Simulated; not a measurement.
# Co: spin spirals

Aim: the energy of flat spin spirals in Co along Γ to M, by the generalised Bloch theorem, without spin-orbit coupling. The runs shown use PAW.

Method: DFT, LDA, PAW with the program's default frozen-core files, scalar-relativistic.

**1. The system as given**

Symmetry: P6_3/mmc, No. 194, hexagonal system. The conventional cell has a = 2.507 Å, b = 2.507 Å, c = 4.070 Å, α = 90.00°, β = 90.00°, γ = 120.00°. Co (site symmetry -6m2) has 12 Co at 2.50 to 2.51 Å in its first shell of neighbours.

As a file:

```cif
data_structure
_symmetry_space_group_name_H-M 'P 1'
_symmetry_Int_Tables_number 1
_cell_length_a 2.5074
_cell_length_b 2.5074
_cell_length_c 4.0699
_cell_angle_alpha 90.000
_cell_angle_beta 90.000
_cell_angle_gamma 120.000
_cell_volume 22.16
loop_
_atom_site_label
_atom_site_type_symbol
_atom_site_fract_x
_atom_site_fract_y
_atom_site_fract_z
_atom_site_occupancy
Co1 Co 0.33333 0.66667 0.25000 1
Co2 Co 0.66667 0.33333 0.75000 1
```

Atoms are numbered in the order of the input: Co1, Co2.

**2. Free moments from the typed start, PAW**

Input file input.yaml:

```yaml
crystal:
  lattice:
    - [2.5074, 0.0, 0.0]
    - [-1.2537, 2.1714720974, 0.0]
    - [0.0, 0.0, 4.0699]
  atoms:
    - { symbol: Co, position: [0.3333333333, 0.6666666667, 0.25], spin: 2.0 }
    - { symbol: Co, position: [0.6666666667, 0.3333333333, 0.75], spin: 2.0 }
magnetization:
  spin_polarized: true
kpoints:
  mp_grid: { grid: [12, 12, 7] }
scf:
  occupations: { method: fermi_dirac, width: 0.08 }
  lower_state_search: "off"
hamiltonian:
  xc: lda
  pseudopotentials: { kind: paw }
output:
  forces: true
  stress: true
  eigenvalues: true
```

On the command line:

```console
$ dft run input.yaml --threads 2 --pin off --max-ram 5120MiB --backend cpu --events-out ev --progress --plain --runs-dir out
```

The log of the run, shortened:

```text
[...]
Pseudopotentials: kind: paw
Pseudopotential: Co, paw, valence charge 17, recommended cutoff 420 eV (normal)
Functional definition: SPW92
[...]
Crystal: 2 atoms, lattice volume = 22.160 Å³
Basis set: ecut = 420 eV, 415 PW (Γ)
Bands: 23, of which v1, the nominal top of the filled ones, is band 17 counted from 1 (16 counted from 0)
Symmetry: 24 space group operations
Space group: P63/mmc (ITA 194), of the structure as read, at distance tolerance 2.8e-5 Å
Magnetic group: BNS 194.263 (UNI 1493), of the structure as read, at distance tolerance 2.8e-5 Å
k-points: 76 of 1008
[...]
Starting moments: Σ|m| = 4 μB on 2 of 2 sites
[...]
SCF iter   1: F=—  HF=-10125.343917 eV  |F-HF|=—  |Δ(HF+E_count)|=         —  Δρ=4.22e-2 (↑3.56e-2 ↓4.22e-2)  dr2=4.40e-1  dr2_m=1.02e-1  M=3.314 μB ∫|m|=3.402 μB  β_m=0.30  ethr=1.29e-3  ⟨swp⟩=1.0  Hψ=17653  notcnv=0
[...]
spin-set hold released at iteration 7 (site moments contracting): the magnetisation degrees of freedom join the quasi-Newton model from the next iteration; the mixer history was flushed
[...]
SCF iter  13: F=-10125.390899 eV  HF=-10125.390899 eV  |F-HF|=1.87e-9  |Δ(HF+E_count)|=   9.97e-8  Δρ=3.91e-6 (↑3.91e-6 ↓2.78e-6)  dr2=2.17e-9  dr2_m=9.40e-10  M=3.188 μB ∫|m|=3.414 μB  ethr=2.70e-11  ⟨swp⟩=3.3  Hψ=9430  notcnv=0
[...]
SCF converged after 13 iterations
Magnetization: 3.1885 μB (18.5942 up, 15.4058 down)
Absolute magnetization: 3.4150 μB (∫|ρ↑−ρ↓|, with the PAW one-centre terms)
Spin contamination: 0.0395 ħ² per cell (⟨S²⟩ above its minimum at these occupations)
Per-site moments (μB) at R_I (Å): [(1.6467694462029412, 1.0301526960579444), (1.646769446202941, 1.0301526960579444)]
Free energy (F): -10125.390899 eV
[...]
E sigma→0 (E₀):  -10125.369536 eV
Entropy (-TS):   -0.042726 eV (-21.363 meV/atom)
Fermi energy:    17.764734 eV
[...]
--- Forces (eV/Å), atoms counted from 1 ---
  atom   1  Co     0.00000000     0.00000000     0.00000000
  atom   2  Co     0.00000000     0.00000000     0.00000000
[...]
--- Stress (GPa, compression-positive) ---
      -20.905232      -0.000000       0.000000
        0.000000     -20.905232       0.000000
        0.000000       0.000000     -22.715760
  P = ⅓ Tr σ = -21.5087 GPa (-215.087 kbar)
--- Band table (eV; the first three rows and the last of 152) ---
  k-point 0 ↑: bands = ["-77.3840", "-77.3309", "-41.1762", "-40.9056", "-40.9056", "-40.8638", "-40.8606", "-40.8606", "8.8495", "12.7112", "15.2447", "15.2927", "15.2927", "15.5978", "15.5978", "15.9616", "15.9616", "17.0430", "17.0430", "17.5563", "23.8611", "39.4301", "41.5512"]
[...]
```

Wall time 3.4 s (2 threads of Arm Neoverse V1, shared host); peak memory 0.31 GiB.

Result: total moment 3.19 μB; site moments Co1 1.65, Co2 1.65 μB; pressure -21.51 GPa; no gap.

**3. Spiral at q = 0, PAW**

Input file input.yaml:

```yaml
crystal:
  lattice:
    - [2.5074, 0.0, 0.0]
    - [-1.2537, 2.1714720974, 0.0]
    - [0.0, 0.0, 4.0699]
  atoms:
    - { symbol: Co, position: [0.3333333333, 0.6666666667, 0.25], spin: 1.6, spin_axis: [1.0, 0.0, 0.0] }
    - { symbol: Co, position: [0.6666666667, 0.3333333333, 0.75], spin: 1.6, spin_axis: [1.0, 0.0, 0.0] }
magnetization:
  noncollinear: true
  spin_spiral: { q: [0.0, 0.0, 0.0] }
kpoints:
  mp_grid: { grid: [12, 12, 7] }
scf:
  occupations: { method: fermi_dirac, width: 0.08 }
  lower_state_search: "off"
hamiltonian:
  xc: lda
  pseudopotentials: { kind: paw }
output:
  eigenvalues: false
```

On the command line:

```console
$ dft run input.yaml --threads 2 --pin off --max-ram 5120MiB --backend cpu --events-out ev --progress --plain --runs-dir out
```

The log of the run, shortened:

```text
settings of this run that can trade accuracy for cost: output.eigenvalues: false. Do not mix this run's numbers with those of runs without the same settings; the input reference describes each key
[...]
Pseudopotentials: kind: paw
Pseudopotential: Co, paw, valence charge 17, recommended cutoff 420 eV (normal)
Functional definition: SPW92
[...]
Crystal: 2 atoms, lattice volume = 22.160 Å³
Basis set: ecut = 420 eV, 415 PW (Γ)
Bands: 42, of which v1, the nominal top of the filled ones, is band 34 counted from 1 (33 counted from 0)
Symmetry: 24 space group operations
k-points: 76 of 1008
Spin spiral: q = (0, 0, 0) of the reciprocal vectors; moments are told in the frame that turns with it, a site's in that at the site
[...]
Starting moments: Σ|m| = 3.2 μB on 2 of 2 sites
[...]
SCF iter  11: F=-10125.390899 eV  HF=-10125.390899 eV  |F-HF|=7.53e-9  |Δ(HF+E_count)|=   9.09e-8  Δρ=9.12e-6  dr2=8.36e-9  dr2_m=2.55e-9  ethr=4.63e-11  |M|=3.19e0 ∫|m|=3.41e0 μB  |m|>n=0.0e0 m-floor=0.0e0 τ_xc=2.1e-24  ⟨swp⟩=2.2  Hψ=6210  notcnv=0
[...]
SCF converged after 11 iterations
Magnetization: |M| = 3.1885 μB,  M = (+3.1885, -0.0000, +0.0000) μB
Absolute magnetization: 3.4157 μB (∫|m|, with the PAW one-centre terms)
  site 0: m = (+1.6468, -0.0000, +0.0000) μB, |m| = 1.6468 μB  (R = 1.03 Å)
  site 1: m = (+1.6468, -0.0000, +0.0000) μB, |m| = 1.6468 μB  (R = 1.03 Å)
Free energy (F): -10125.390899 eV
[...]
E sigma→0 (E₀):  -10125.369536 eV
Entropy (-TS):   -0.042725 eV (-21.362 meV/atom)
Fermi energy:    17.764821 eV
[...]
settings of this run that can trade accuracy for cost: output.eigenvalues: false. Do not mix this run's numbers with those of runs without the same settings; the input reference describes each key
```

Run time: 14 s. Hardware: 2 threads of Arm Neoverse V1, shared host; peak memory 0.39 GiB.

Read from it: moment of the cell in the turning frame 3.19 μB; moments (x, y, z) Co1 (1.65, 0.00, 0.00), Co2 (1.65, 0.00, 0.00) μB.

**4. Spiral at 0.167 of the way from Γ to M, PAW**

input.yaml: that of step 3 with these lines changed.

```diff
@@ -10,5 +10,5 @@
   noncollinear: true
-  spin_spiral: { q: [0.0, 0.0, 0.0] }
+  spin_spiral: { q: [0.0833333333, 0.0, 0.0] }
 kpoints:
-  mp_grid: { grid: [12, 12, 7] }
+  mp_grid: { grid: [12, 12, 7], shift: [0.5, 0.0, 0.0] }
 scf:
```

On the command line:

```console
$ dft run input.yaml --threads 2 --pin off --max-ram 5120MiB --backend cpu --events-out ev --progress --plain --runs-dir out
```

The log of the run, shortened:

```text
settings of this run that can trade accuracy for cost: output.eigenvalues: false. Do not mix this run's numbers with those of runs without the same settings; the input reference describes each key
[...]
Pseudopotentials: kind: paw
Pseudopotential: Co, paw, valence charge 17, recommended cutoff 420 eV (normal)
Functional definition: SPW92
[...]
Crystal: 2 atoms, lattice volume = 22.160 Å³
Basis set: ecut = 420 eV, 415 PW (Γ)
Bands: 42, of which v1, the nominal top of the filled ones, is band 34 counted from 1 (33 counted from 0)
Symmetry: 4 space group operations
k-points: 168 of 1008
Spin spiral: q = (0.0833333333, 0, 0) of the reciprocal vectors; moments are told in the frame that turns with it, a site's in that at the site
[...]
Starting moments: Σ|m| = 3.2 μB on 2 of 2 sites
[...]
SCF iter  16: F=-10125.368929 eV  HF=-10125.368929 eV  |F-HF|=3.44e-9  |Δ(HF+E_count)|=   1.44e-8  Δρ=6.77e-6  dr2=3.35e-9  dr2_m=2.78e-9  ethr=2.94e-10  |M|=3.12e0 ∫|m|=3.36e0 μB  |m|>n=0.0e0 m-floor=0.0e0 τ_xc=1.8e-18  ⟨swp⟩=1.0  Hψ=14727  notcnv=0
[...]
SCF converged after 16 iterations
Magnetization: |M| = 3.1170 μB,  M = (+3.1170, +0.0000, +0.0000) μB
Absolute magnetization: 3.3572 μB (∫|m|, with the PAW one-centre terms)
  site 0: m = (+1.6155, +0.0054, +0.0000) μB, |m| = 1.6155 μB  (R = 1.03 Å)
  site 1: m = (+1.6155, -0.0053, +0.0000) μB, |m| = 1.6155 μB  (R = 1.03 Å)
Free energy (F): -10125.368929 eV
[...]
E sigma→0 (E₀):  -10125.347087 eV
Entropy (-TS):   -0.043684 eV (-21.842 meV/atom)
Fermi energy:    17.773413 eV
[...]
settings of this run that can trade accuracy for cost: output.eigenvalues: false. Do not mix this run's numbers with those of runs without the same settings; the input reference describes each key
```

It took 38 s on 2 threads of Arm Neoverse V1, shared host; peak memory 0.51 GiB.

Result: moment of the cell in the turning frame 3.12 μB; moments (x, y, z) Co1 (1.62, 0.01, 0.00), Co2 (1.62, -0.01, 0.00) μB.

**5. Spiral at 0.333 of the way from Γ to M, PAW**

input.yaml: that of step 4 with these lines changed.

```diff
@@ -10,5 +10,5 @@
   noncollinear: true
-  spin_spiral: { q: [0.0833333333, 0.0, 0.0] }
+  spin_spiral: { q: [0.1666666667, 0.0, 0.0] }
 kpoints:
-  mp_grid: { grid: [12, 12, 7], shift: [0.5, 0.0, 0.0] }
+  mp_grid: { grid: [12, 12, 7] }
 scf:
```

On the command line:

```console
$ dft run input.yaml --threads 2 --pin off --max-ram 5120MiB --backend cpu --events-out ev --progress --plain --runs-dir out
```

The log of the run, shortened:

```text
settings of this run that can trade accuracy for cost: output.eigenvalues: false. Do not mix this run's numbers with those of runs without the same settings; the input reference describes each key
[...]
Pseudopotentials: kind: paw
Pseudopotential: Co, paw, valence charge 17, recommended cutoff 420 eV (normal)
Functional definition: SPW92
[...]
Crystal: 2 atoms, lattice volume = 22.160 Å³
Basis set: ecut = 420 eV, 415 PW (Γ)
Bands: 42, of which v1, the nominal top of the filled ones, is band 34 counted from 1 (33 counted from 0)
Symmetry: 4 space group operations
k-points: 172 of 1008
Spin spiral: q = (0.1666666667, 0, 0) of the reciprocal vectors; moments are told in the frame that turns with it, a site's in that at the site
[...]
Starting moments: Σ|m| = 3.2 μB on 2 of 2 sites
[...]
SCF iter  17: F=-10125.300682 eV  HF=-10125.300682 eV  |F-HF|=1.05e-8  |Δ(HF+E_count)|=   2.25e-8  Δρ=1.01e-5  dr2=1.22e-8  dr2_m=8.32e-10  ethr=2.94e-10  |M|=2.94e0 ∫|m|=3.19e0 μB  |m|>n=0.0e0 m-floor=0.0e0 τ_xc=3.0e-18  ⟨swp⟩=3.0  Hψ=15985  notcnv=0
[...]
SCF converged after 17 iterations
Magnetization: |M| = 2.9363 μB,  M = (+2.9363, +0.0000, +0.0000) μB
Absolute magnetization: 3.1890 μB (∫|m|, with the PAW one-centre terms)
  site 0: m = (+1.5345, +0.0414, +0.0000) μB, |m| = 1.5351 μB  (R = 1.03 Å)
  site 1: m = (+1.5345, -0.0414, +0.0000) μB, |m| = 1.5351 μB  (R = 1.03 Å)
Free energy (F): -10125.300682 eV
[...]
E sigma→0 (E₀):  -10125.274151 eV
Entropy (-TS):   -0.053062 eV (-26.531 meV/atom)
Fermi energy:    17.796049 eV
[...]
settings of this run that can trade accuracy for cost: output.eigenvalues: false. Do not mix this run's numbers with those of runs without the same settings; the input reference describes each key
```

Run time: 43 s. Hardware: 2 threads of Arm Neoverse V1, shared host; peak memory 0.52 GiB.

In short: moment of the cell in the turning frame 2.94 μB; moments (x, y, z) Co1 (1.53, 0.04, 0.00), Co2 (1.53, -0.04, 0.00) μB.

(Continued in part 2 of 2.)
